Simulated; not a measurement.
# Ba2N: other elements on the same sites, part 2 of 2

The structure type of Ba2N is kept and its elements are changed: Ba → Cd. Wanted are volume, gap and formation energy of each.

DFT PBEsol, scalar-relativistic, plane waves, PAW. The steps go on from the part before.

## Step 5: Relaxing cell and atoms (Cd2N)

input.yaml reads:

```yaml
crystal:
  lattice:
    - [1.7214057683, 0.9938540837, 4.7278194197]
    - [-1.7214057683, 0.9938540837, 4.7278194197]
    - [0.0, -1.9877081675, 4.7278194197]
  atoms:
    - { symbol: Cd, position: [0.2472705756, 0.2472705756, 0.2472705756] }
    - { symbol: Cd, position: [0.7527294244, 0.7527294244, 0.7527294244] }
    - { symbol: "N", position: [0.0, 0.0, 0.0] }
basis:
  ecutwfc: 420
kpoints:
  mp_grid: { grid: [15, 15, 15] }
hamiltonian:
  xc: pbesol
scf:
  occupations: { method: gaussian, width: 0.1 }
output:
  forces: true
  stress: true
  eigenvalues: true
relax:
  adjacent_minimum: "off"
  f_tol: 0.01
  max_steps: 60
  cell: { stress_tol: 0.1 }
```

On the command line:

```sh
$ dft run input.yaml --threads 1 --pin off --max-ram 1331MiB --backend cpu --events-out ev --progress --plain --runs-dir out
```

What it wrote:

```text
Warning: RAYON_NUM_THREADS=1 ignored (pool sized by the plan → 1); use --threads N
basis.fft_grid_basis auto: the FFT boxes are laid along the combinations [[1, 0, -1], [0, 1, -1], [0, 0, 1]] of the cell's own vectors, 3.443, 3.443 and 5.129 Å long. The dense box has 24×24×36 points. Along the cell's own vectors, as sized, it would have 36×36×36, 2.25 times as many. Of the 12 symmetry operations that the crystal satisfies within crystal.symmetry.tolerance (time reversal apart; of a slab, those that keep its plane) the dense box along the cell's own vectors carries 12, and the one as laid loses 8 of those. basis.fft_grid_basis: typed keeps the cell's own vectors: state it where this run's energies or levels are differenced outside the engine with another run's, or held beside a run that keeps those vectors.
Engine: dft, x86_64-unknown-linux-gnu
Pseudopotentials: kind: paw
Pseudopotential: Cd, paw, valence charge 20, recommended cutoff 420 eV (normal), Cd.paw
Pseudopotential: N, paw, valence charge 5, recommended cutoff 420 eV (normal), N.paw
Functional definition: PBEsol
  exchange = pbesol_x
  correlation = pbesol_c
Crystal: 3 atoms, lattice volume = 48.531 Å³
Basis set: ecut = 420 eV, 969 PW (Γ), FFT grids on a1−a3, a2−a3, a3, exchange–correlation on 48×48×72 points (8 copies of the dense FFT grid, shifted against one another)
Bands: 27, of which v1, the nominal top of the filled ones, is band 23 counted from 1 (22 counted from 0)
Symmetry: 12 space group operations
Space group: R-3m (ITA 166), of the structure as read, at distance tolerance 3.6e-5 Å
k-points: 344 of 3375
Non-local potential: Cd, projectors of the file, l = 0: 3, l = 1: 2, l = 2: 2, l = 3: 1
Non-local potential: N, projectors of the file, l = 0: 2, l = 1: 2, l = 2: 1
PAW form: soft (Blöchl's): semilocal exchange-correlation on the pseudo side does not see the compensation charge
PAW frozen core: Cd, regenerated for the run's functional, and the local potential with it (the file was generated under x = pbe(κ = 0.804, μ = 0.2195149727645171), c = pbe(β = 0.06672455060314922))
PAW frozen core: N, regenerated for the run's functional, and the local potential with it (the file was generated under x = pbe(κ = 0.804, μ = 0.2195149727645171), c = pbe(β = 0.06672455060314922))
PAW one-centre angular grid: Cd, 590 points (default); XC on 64 Gauss nodes
PAW one-centre angular grid: N, 110 points (default); XC on 64 Gauss nodes
Initial density: superposition of atomic densities (neutral atoms: chi_scale 0, normalization atom), corrected by the library's trained network
Initial wavefunctions: pseudopotential atomic-orbital guess
Functional: x = pbesol(κ = 0.804, μ = 0.12345679012345678), c = pbesol(β = 0.046)
SCF iter   1: F=—  HF=-16744.920314 eV  |F-HF|=—  |Δ(HF+E_count)|=         —  Δρ=1.04e-2  dr2=3.60e-2  ethr=1.77e-3  ⟨swp⟩=5.5  Hψ=33808  notcnv=0
preconditioner: auto → Kerker (q_TF=auto, 2.694 Å⁻¹)  [metal: Δε(μ)=0.010 eV  Ē_g=12.202 eV  σ=0.100 eV  W_gap=0.06  n_scr=16 (ndim 8)  ℏωp=28.7 eV  f_vac=0.000  D(μ)=1.02/eV (n_scr^D=2)]
SCF iter   2: F=—  HF=-16744.911852 eV  |F-HF|=—  |Δ(HF+E_count)|=   8.46e-3  Δρ=4.03e-3  dr2=7.40e-3  ethr=8.00e-5  ⟨swp⟩=2.2  Hψ=14816  notcnv=0
SCF iter   3: F=—  HF=-16744.909837 eV  |F-HF|=—  |Δ(HF+E_count)|=   2.01e-3  Δρ=1.63e-3  dr2=1.96e-3  ethr=1.64e-5  ⟨swp⟩=2.0  Hψ=14209  notcnv=0
SCF iter   4: F=—  HF=-16744.909241 eV  |F-HF|=—  |Δ(HF+E_count)|=   5.96e-4  Δρ=5.82e-4  dr2=3.77e-4  ethr=4.36e-6  ⟨swp⟩=2.0  Hψ=14165  notcnv=0
SCF iter   5: F=—  HF=-16744.909157 eV  |F-HF|=—  |Δ(HF+E_count)|=   8.39e-5  Δρ=2.23e-4  dr2=4.10e-5  ethr=8.37e-7  ⟨swp⟩=2.8  Hψ=14332  notcnv=0
SCF iter   6: F=—  HF=-16744.909139 eV  |F-HF|=—  |Δ(HF+E_count)|=   1.79e-5  Δρ=6.48e-5  dr2=1.79e-6  ethr=9.12e-8  ⟨swp⟩=2.0  Hψ=13786  notcnv=0
SCF iter   7: F=-16744.909139 eV  HF=-16744.909139 eV  |F-HF|=9.12e-9  |Δ(HF+E_count)|=   9.46e-8  Δρ=1.31e-5  dr2=8.68e-8  ethr=2.22e-10  ⟨swp⟩=3.1  Hψ=36906  notcnv=0
SCF 1 converged in 7 iterations: F = -16744.909139 eV  dr2 = 8.68e-8
relax step   1: F+E_penalty+E_count = -16744.90913915 eV  Δ(F+E_penalty+E_count) = +0.000e0 eV  max|allowed force component| = 1.331e-2 eV/Å  Δτ_max = 0.0000 Å  P = +0.187 GPa  Ω = 48.531 Å³  (7 SCF iters, dr2 threshold 1.00e-7 eV, accepted)
Crystal: 3 atoms, lattice volume = 48.608 Å³
Initial density: handed on by an earlier stage of this run
Initial wavefunctions: those handed on with the density
iter 1 solved again at ethr=3.57e-7 eV; its pass at ethr=3.10e-3 eV (dr2=1.61e-4 eV) is discarded
SCF iter   1: F=—  HF=-16744.909480 eV  |F-HF|=—  |Δ(HF+E_count)|=         —  Δρ=4.51e-4  dr2=1.07e-4  ethr=3.57e-7  ⟨swp⟩=2.0  Hψ=43754  notcnv=0
preconditioner: auto → Kerker (q_TF=auto, 2.693 Å⁻¹)  [metal: Δε(μ)=0.025 eV  Ē_g=12.233 eV  σ=0.100 eV  W_gap=0.14  n_scr=16 (ndim 8)  ℏωp=28.7 eV  f_vac=0.000  D(μ)=1.06/eV (n_scr^D=2)]
SCF iter   2: F=—  HF=-16744.909463 eV  |F-HF|=—  |Δ(HF+E_count)|=   1.79e-5  Δρ=1.85e-4  dr2=8.35e-6  ethr=2.39e-7  ⟨swp⟩=2.0  Hψ=14281  notcnv=0
SCF iter   3: F=—  HF=-16744.909462 eV  |F-HF|=—  |Δ(HF+E_count)|=   4.36e-7  Δρ=9.86e-5  dr2=3.08e-6  ethr=1.86e-8  ⟨swp⟩=1.0  Hψ=9288  notcnv=0
SCF iter   4: F=-16744.909462 eV  HF=-16744.909462 eV  |F-HF|=2.62e-8  |Δ(HF+E_count)|=   9.78e-8  Δρ=1.86e-5  dr2=1.61e-7  ethr=6.13e-10  ⟨swp⟩=2.0  Hψ=32745  notcnv=0
SCF 2 converged in 4 iterations: F = -16744.909462 eV  dr2 = 1.61e-7
relax step   2: F+E_penalty+E_count = -16744.90946198 eV  Δ(F+E_penalty+E_count) = -3.228e-4 eV  max|allowed force component| = 7.148e-3 eV/Å  Δτ_max = 0.0006 Å  P = +0.022 GPa  Ω = 48.608 Å³  energy of the carried Pulay correction = -1.064e-4 eV  (4 SCF iters, dr2 threshold 2.76e-7 eV, accepted)
Crystal: 3 atoms, lattice volume = 48.538 Å³
Basis set: ecut = 420 eV, 957 PW (Γ), FFT grids on a1−a3, a2−a3, a3, exchange–correlation on 48×48×72 points (8 copies of the dense FFT grid, shifted against one another)
iter 1 solved again at ethr=1.54e-7 eV; its pass at ethr=3.10e-3 eV (dr2=6.93e-5 eV) is discarded
SCF iter   1: F=—  HF=-16744.909588 eV  |F-HF|=—  |Δ(HF+E_count)|=         —  Δρ=3.49e-4  dr2=5.29e-5  ethr=1.54e-7  ⟨swp⟩=2.3  Hψ=43984  notcnv=0
preconditioner: auto → Kerker (q_TF=auto, 2.694 Å⁻¹)  [metal: Δε(μ)=0.015 eV  Ē_g=12.235 eV  σ=0.100 eV  W_gap=0.09  n_scr=16 (ndim 8)  ℏωp=28.7 eV  f_vac=0.000  D(μ)=1.04/eV (n_scr^D=2)]
SCF iter   2: F=—  HF=-16744.909581 eV  |F-HF|=—  |Δ(HF+E_count)|=   7.09e-6  Δρ=1.57e-4  dr2=7.44e-6  ethr=1.18e-7  ⟨swp⟩=2.0  Hψ=9977  notcnv=0
SCF iter   3: F=—  HF=-16744.909580 eV  |F-HF|=—  |Δ(HF+E_count)|=   5.62e-7  Δρ=6.30e-5  dr2=1.97e-6  ethr=1.65e-8  ⟨swp⟩=1.8  Hψ=11758  notcnv=0
SCF iter   4: F=—  HF=-16744.909576 eV  |F-HF|=—  |Δ(HF+E_count)|=   4.36e-6  Δρ=1.44e-5  dr2=1.35e-7  ethr=4.37e-9  ⟨swp⟩=2.4  Hψ=14092  notcnv=0
SCF iter   5: F=—  HF=-16744.909576 eV  |F-HF|=—  |Δ(HF+E_count)|=   2.54e-8  Δρ=5.74e-6  dr2=2.07e-8  ethr=3.00e-10  ⟨swp⟩=2.0  Hψ=13597  notcnv=0
SCF iter   6: F=—  HF=-16744.909576 eV  |F-HF|=—  |Δ(HF+E_count)|=   4.95e-9  Δρ=1.86e-6  dr2=1.59e-9  ethr=4.61e-11  ⟨swp⟩=2.0  Hψ=14110  notcnv=0
SCF iter   7: F=-16744.909576 eV  HF=-16744.909576 eV  |F-HF|=3.64e-11  |Δ(HF+E_count)|=  2.15e-10  Δρ=5.06e-7  dr2=1.14e-10  ethr=1.00e-12  ⟨swp⟩=2.6  Hψ=35933  notcnv=0
SCF 3 converged in 7 iterations: F = -16744.909576 eV  dr2 = 1.14e-10
relax step   3: F+E_penalty+E_count = -16744.90957600 eV  Δ(F+E_penalty+E_count) = -1.140e-4 eV  max|allowed force component| = 1.544e-2 eV/Å  Δτ_max = 0.0033 Å  P = +0.055 GPa  Ω = 48.538 Å³  energy of the carried Pulay correction = -1.037e-5 eV  (7 SCF iters, accepted)
Crystal: 3 atoms, lattice volume = 48.602 Å³
iter 1 solved again at ethr=3.25e-8 eV; its pass at ethr=3.10e-3 eV (dr2=1.46e-5 eV) is discarded
SCF iter   1: F=—  HF=-16744.909536 eV  |F-HF|=—  |Δ(HF+E_count)|=         —  Δρ=2.54e-4  dr2=2.05e-5  ethr=3.25e-8  ⟨swp⟩=2.7  Hψ=43332  notcnv=0
preconditioner: auto → Kerker (q_TF=auto, 2.694 Å⁻¹)  [metal: Δε(μ)=0.021 eV  Ē_g=12.232 eV  σ=0.100 eV  W_gap=0.12  n_scr=16 (ndim 8)  ℏωp=28.7 eV  f_vac=0.000  D(μ)=1.05/eV (n_scr^D=2)]
SCF iter   2: F=—  HF=-16744.909531 eV  |F-HF|=—  |Δ(HF+E_count)|=   4.54e-6  Δρ=1.25e-4  dr2=4.94e-6  ethr=3.25e-8  ⟨swp⟩=2.6  Hψ=14065  notcnv=0
SCF iter   3: F=—  HF=-16744.909529 eV  |F-HF|=—  |Δ(HF+E_count)|=   1.51e-6  Δρ=2.43e-5  dr2=3.29e-7  ethr=1.10e-8  ⟨swp⟩=2.0  Hψ=12658  notcnv=0
SCF iter   4: F=—  HF=-16744.909529 eV  |F-HF|=—  |Δ(HF+E_count)|=   4.45e-8  Δρ=9.17e-6  dr2=3.10e-8  ethr=7.31e-10  ⟨swp⟩=2.3  Hψ=13873  notcnv=0
SCF iter   5: F=-16744.909529 eV  HF=-16744.909529 eV  |F-HF|=7.79e-9  |Δ(HF+E_count)|=   2.34e-9  Δρ=4.20e-6  dr2=1.15e-8  ethr=3.31e-11  ⟨swp⟩=4.0  Hψ=28241  notcnv=0
SCF 4 converged in 5 iterations: F = -16744.909529 eV  dr2 = 1.15e-8
relax step   4: F+E_penalty+E_count = -16744.90952943 eV  Δ(F+E_penalty+E_count) = +4.657e-5 eV  max|allowed force component| = 4.334e-3 eV/Å  Δτ_max = 0.0024 Å  P = +0.015 GPa  Ω = 48.602 Å³  energy of the carried Pulay correction = -9.838e-5 eV  (5 SCF iters, dr2 threshold 1.49e-8 eV, accepted)
Initial wavefunctions: pseudopotential atomic-orbital guess (no wavefunctions were taken with the density)
iter 1 solved again at ethr=3.59e-8 eV; its pass at ethr=3.10e-3 eV (dr2=1.62e-5 eV) is discarded
SCF iter   1: F=—  HF=-16744.909673 eV  |F-HF|=—  |Δ(HF+E_count)|=         —  Δρ=2.86e-5  dr2=5.24e-8  ethr=3.59e-8  ⟨swp⟩=3.0  Hψ=55617  notcnv=0
preconditioner: auto → Kerker (q_TF=auto, 2.694 Å⁻¹)  [metal: Δε(μ)=0.021 eV  Ē_g=12.230 eV  σ=0.100 eV  W_gap=0.12  n_scr=16 (ndim 8)  ℏωp=28.7 eV  f_vac=0.000  D(μ)=1.05/eV (n_scr^D=2)]
SCF iter   2: F=—  HF=-16744.909671 eV  |F-HF|=—  |Δ(HF+E_count)|=   1.81e-6  Δρ=1.50e-5  dr2=1.28e-8  ethr=1.16e-10  ⟨swp⟩=2.0  Hψ=14297  notcnv=0
SCF iter   3: F=—  HF=-16744.909671 eV  |F-HF|=—  |Δ(HF+E_count)|=   4.76e-8  Δρ=2.58e-6  dr2=1.21e-9  ethr=2.85e-11  ⟨swp⟩=2.0  Hψ=14287  notcnv=0
SCF iter   4: F=—  HF=-16744.909671 eV  |F-HF|=—  |Δ(HF+E_count)|=   1.13e-9  Δρ=5.17e-7  dr2=1.59e-10  ethr=2.70e-12  ⟨swp⟩=2.0  Hψ=14292  notcnv=0
SCF iter   5: F=-16744.909671 eV  HF=-16744.909671 eV  |F-HF|=3.27e-11  |Δ(HF+E_count)|=  1.46e-11  Δρ=2.30e-7  dr2=4.29e-11  ethr=1.00e-12  ⟨swp⟩=4.0  Hψ=26872  notcnv=0
SCF 5 converged in 5 iterations: F = -16744.909671 eV  dr2 = 4.29e-11
relax step   5: F+E_penalty+E_count = -16744.90967139 eV  Δ(F+E_penalty+E_count) = -1.420e-4 eV  max|allowed force component| = 4.484e-3 eV/Å  Δτ_max = 0.0000 Å  P = +0.020 GPa  Ω = 48.602 Å³  stress off target by 2.32e-2 GPa  SCF on the basis re-selected at this cell (its energy is not comparable with the rows above)  (5 SCF iters)
basis re-selected at this cell: Δ(F+E_penalty+E_count) = -1.420e-4 eV, ΔP = +0.005 GPa vs the last step (what re-selecting the basis moved, of the pressure what is left beyond the Pulay correction that the steps carried, after the strain that the cell walked since its last selection, with what the two solves' SCF thresholds leave and, on support functions, any second-order correction that the steps lacked; it is no measure of the basis error at this ecutwfc). This SCF's stress stands 2.32e-2 GPa from its target on what of the cell is left free (relax.cell.stress_tol is 1.00e-1 GPa) and its largest allowed force component is 4.48e-3 eV/Å (relax.f_tol is 1.00e-2 eV/Å): within both
SCF converged after 5 iterations
Free energy (F): -16744.909671 eV
Harris-Foulkes:  -16744.909671 eV  (|F-HF|=3.27e-11)
Internal energy: -16744.904430 eV  (E = F + TS)
E sigma→0 (E₀):  -16744.907051 eV
Entropy (-TS):   -0.005242 eV (-1.747 meV/atom)
Fermi energy:    13.725585 eV
--- Per-component energies (eV) ---
  E_band       = -762.168139
  E_kinetic    = 1136.212273
  E_local      = -6032.416395  (includes V_loc(G=0)·N_el)
  E_nonlocal   = 119.619931
  E_hartree    = 2814.316228
  E_xc         = -409.763021
  E_vxc        = -517.227104  (∫ρ·V_xc dr)
  E_paw        = -8149.083681  (= ΣΔE_a)
  E_vpaw       = -1096.989210  (= ΣTr[D̂ρ^β])
  E_aug_tail   = 0.000109  (compensation charges beyond the density's cutoff)
  E_ewald      = -6224.501893
  E_core_change = 0.712018  (= ΣΔE_core)
  E_smearing   = -0.005242  (= −TS)
  E_closure    = 0.000000  (closes the sum)
  Σ components = -16744.909671   (vs F -16744.909671, Δ=0.00e0)
--- Forces (eV/Å), atoms counted from 1 ---
  atom   1  Cd    -0.00000000     0.00000000    -0.00448429
  atom   2  Cd     0.00000000    -0.00000000     0.00448429
  atom   3  N     -0.00000000    -0.00000000     0.00000000
  max |Σ_I F_I| component: 2.10e-30 eV/Å
--- Stress (GPa, compression-positive) ---
        0.023183      -0.000000       0.000000
       -0.000000       0.023183       0.000000
        0.000000       0.000000       0.013149
  P = ⅓ Tr σ = 0.0198 GPa (0.198 kbar)
--- Band table (eV; the first three rows and the last of 344) ---
  k-point 0: bands = ["-88.4287", "-88.4249", "-49.5733", "-49.5337", "-49.5126", "-49.5126", "-49.5017", "-49.5017", "-0.5885", "4.5719", "4.8630", "4.8630", "5.0134", "5.0134", "5.5794", "5.7263", "5.7263", "6.1245", "6.1245", "8.7452", "10.8047", "13.4112", "13.4112", "16.7235", "19.4512", "22.5583", "22.5583"]
  k-point 1: bands = ["-88.4287", "-88.4250", "-49.5728", "-49.5341", "-49.5128", "-49.5126", "-49.5021", "-49.5019", "-0.5614", "4.5991", "4.8593", "4.8774", "5.0165", "5.0305", "5.5820", "5.7060", "5.7315", "6.0867", "6.1127", "8.8405", "10.8497", "13.1837", "13.3779", "16.9876", "19.4080", "22.0667", "22.5118"]
  k-point 2: bands = ["-88.4285", "-88.4251", "-49.5715", "-49.5353", "-49.5132", "-49.5125", "-49.5033", "-49.5024", "-0.4851", "4.6727", "4.8622", "4.9172", "5.0274", "5.0809", "5.5802", "5.6595", "5.7469", "5.9909", "6.0786", "9.0814", "10.9738", "12.6876", "13.2850", "17.5932", "19.2027", "21.0843", "22.3398"]
  k-point 343: bands = ["-88.4274", "-88.4262", "-49.5578", "-49.5494", "-49.5094", "-49.5093", "-49.5052", "-49.5052", "-0.4223", "5.0662", "5.1312", "5.1320", "5.2208", "5.3706", "5.4031", "5.4495", "5.4668", "5.6818", "5.6847", "7.0338", "12.8468", "13.3510", "14.0651", "14.5798", "22.8726", "23.4638", "23.6127"]
--- Relaxed structure (4 steps of the walk, 4 accepted, 1 SCFs on fresh bases) ---
  F+E_penalty+E_count = -16744.90967139 eV   max|allowed force component| = 4.484e-3 eV/Å   (the final SCF, on the basis selected at the relaxed cell)
  cell:  # Å, volume = 48.6023 Å³
    - [1.7280951931969837, 0.9977162249610146, 4.698190739466154]
    - [-1.7280951931969837, 0.9977162249610146, 4.698190739466154]
    - [-8.486501788669587e-35, -1.9954324499717158, 4.698190739455603]
  atoms:
    - { symbol: Cd, position: [0.24716925624916664, 0.24716925624916664, 0.24716925624916664] }
    - { symbol: Cd, position: [0.7528307437508336, 0.7528307437508336, 0.7528307437508335] }
    - { symbol: N, position: [2.802848144076425e-20, 2.802848144076425e-20, 2.802848144012534e-20] }
```

It took 54 s on 1 thread of an x86-64 CPU, shared host; peak memory 0.73 GiB.

Relaxation path:

```csv
step,E - E(step 1) (eV/cell),largest force component (eV/Å),pressure (GPa),volume (Å³)
1,0.0000,0.0133,0.19,48.53
2,-0.0003,0.0071,0.02,48.61
3,-0.0004,0.0154,0.05,48.54
4,-0.0004,0.0043,0.02,48.60
5,-0.0005,0.0045,0.02,48.60
```

Step 1 is the start. Step 5 repeats the geometry before it on a plane-wave basis chosen anew for that cell, so its energy need not be comparable with the rows above.

Lengths and angles in the start's conventional setting:

|  | before | after | change |
| --- | --- | --- | --- |
| a (Å) | 3.443 | 3.456 | +0.4 % |
| b (Å) | 3.443 | 3.456 | +0.4 % |
| c (Å) | 14.183 | 14.095 | -0.6 % |
| volume (Å³/atom) | 16.18 | 16.20 | +0.1 % |
| shortest distance (Å) | 2.333 | 2.336 | +0.1 % |
| space group (0.01 Å) | R-3m | R-3m | same |

Forces and stress were held to the start's 12 operations: a distortion of lower symmetry was not tested.

## Step 6: Changing settings: ecutwfc 25.7 Ry, xc_grid 2

input.yaml reads:

```yaml
crystal:
  lattice:
    - [1.7280951932, 0.997716225, 4.6981907395]
    - [-1.7280951932, 0.997716225, 4.6981907395]
    - [0.0, -1.99543245, 4.6981907395]
  atoms:
    - { symbol: Cd, position: [0.2471692562, 0.2471692562, 0.2471692562] }
    - { symbol: Cd, position: [0.7528307438, 0.7528307438, 0.7528307438] }
    - { symbol: "N", position: [0.0, 0.0, 0.0] }
basis:
  ecutwfc: "25.7 Ry"
  xc_grid: 2
kpoints:
  mp_grid: { grid: [15, 15, 15] }
hamiltonian:
  xc: pbesol
scf:
  occupations: { method: gaussian, width: 0.1 }
output:
  forces: true
  eigenvalues: true
  stress: true
```

On the command line:

```sh
$ dft run input.yaml --threads 1 --pin off --max-ram 1331MiB --backend cpu --events-out ev --progress --plain --runs-dir out
```

What it wrote, cut to the lines that bear on the results:

```text
Warning: basis.ecutwfc = 349.6663132609458 eV is below the records' recommended 420 eV, and the density's cutoff is lower with it unless basis.ecutrho_ratio is high enough to keep the records' density cutoff: compare with a run at a higher cutoff
Warning: RAYON_NUM_THREADS=1 ignored (pool sized by the plan → 1); use --threads N
[...]
[... 4 set-up lines as earlier in the session ...]
[...]
Crystal: 3 atoms, lattice volume = 48.602 Å³
Basis set: ecut = 349.6663132609458 eV, 717 PW (Γ), FFT grids on a1−a3, a2−a3, a3, exchange–correlation on 48×48×64 points (8 copies of the dense FFT grid, shifted against one another)
Bands: 27, of which v1, the nominal top of the filled ones, is band 23 counted from 1 (22 counted from 0)
[... 2 set-up lines as earlier in the session ...]
k-points: 344 of 3375
[...]
SCF iter   1: F=—  HF=-16744.859028 eV  |F-HF|=—  |Δ(HF+E_count)|=         —  Δρ=1.13e-2  dr2=4.37e-2  ethr=1.77e-3  ⟨swp⟩=4.8  Hψ=32536  notcnv=0
[...]
SCF iter   7: F=-16744.846050 eV  HF=-16744.846050 eV  |F-HF|=5.78e-9  |Δ(HF+E_count)|=   2.38e-8  Δρ=1.14e-5  dr2=6.93e-8  ethr=2.22e-10  ⟨swp⟩=2.8  Hψ=34063  notcnv=0
[...]
SCF converged after 7 iterations
Free energy (F): -16744.846050 eV
[...]
E sigma→0 (E₀):  -16744.843433 eV
Entropy (-TS):   -0.005235 eV (-1.745 meV/atom)
Fermi energy:    13.725179 eV
[...]
--- Forces (eV/Å), atoms counted from 1 ---
  atom   1  Cd     0.00000000     0.00000000    -0.00942487
  atom   2  Cd     0.00000000    -0.00000000     0.00942487
  atom   3  N      0.00000000    -0.00000000     0.00000000
[...]
--- Stress (GPa, compression-positive) ---
        0.162245       0.000000       0.000000
       -0.000000       0.162245      -0.000000
        0.000000      -0.000000       0.024205
  P = ⅓ Tr σ = 0.1162 GPa (1.162 kbar)
--- Band table (eV; the first three rows and the last of 344) ---
[... band rows left out ...]
[...]
```

It took 9.3 s on 1 thread of an x86-64 CPU, shared host; peak memory 0.61 GiB.

| run | ending | energy change | pressure (GPa) | gap (eV) | force (eV/Å) | cycles | time |
| --- | --- | --- | --- | --- | --- | --- | --- |
| step 5 | converged | 0 | 0.0 | 0.00 | 0.00 | - | 54 s |
| variant | converged | +21.2 meV/atom | 0.1 | 0.00 | 0.01 | 7 | 9.3 s |

Changing the cutoff and numerical grids moves the energy by +21.2 meV/atom. The log warns that the cutoff is under what these potentials recommend, so the shift holds truncation error. These settings are too coarse to quote as the system's properties.

## Step 7: The crystals compared

```
   swap  formula  volume (Å³/atom)  a (Å)  b (Å)  c (Å)  gap (eV)  space group  ΔH_f (eV/atom)
   none     Ba2N             33.25  7.815  7.815  7.815     metal   R-3m (166)          -0.535
Ba → Cd     Cd2N             16.20  5.104  5.104  5.104     metal   R-3m (166)           0.560
```

Lengths are those of the computed cell. Formation energies count from the elements' standard states in the same functional (gases as molecules), at zero temperature and without zero-point motion.

## Step 8: What came out

What follows sums up all 2 parts.

```
                                                    quantity                                                value
                                              Ba → Cd (Cd2N)  16.20 Å³/atom, gap none (metal), ΔH_f +0.56 eV/atom
step 6, run with ecutwfc 25.7 Ry, xc_grid 2 (against step 5)                                       +21.2 meV/atom
```

What this shows: The volume per atom moves by -51.3 % with Ba → Cd. Both are metals at this level. Ba2N has the lowest formation energy in this structure (-0.54 eV/atom). Cd2N lies above the elements, so it would not form from them in this structure. A negative value alone does not show stability: other structures and competing compounds were not computed. The final runs have no spin polarisation, so no magnetic state was tried and one may lie lower.
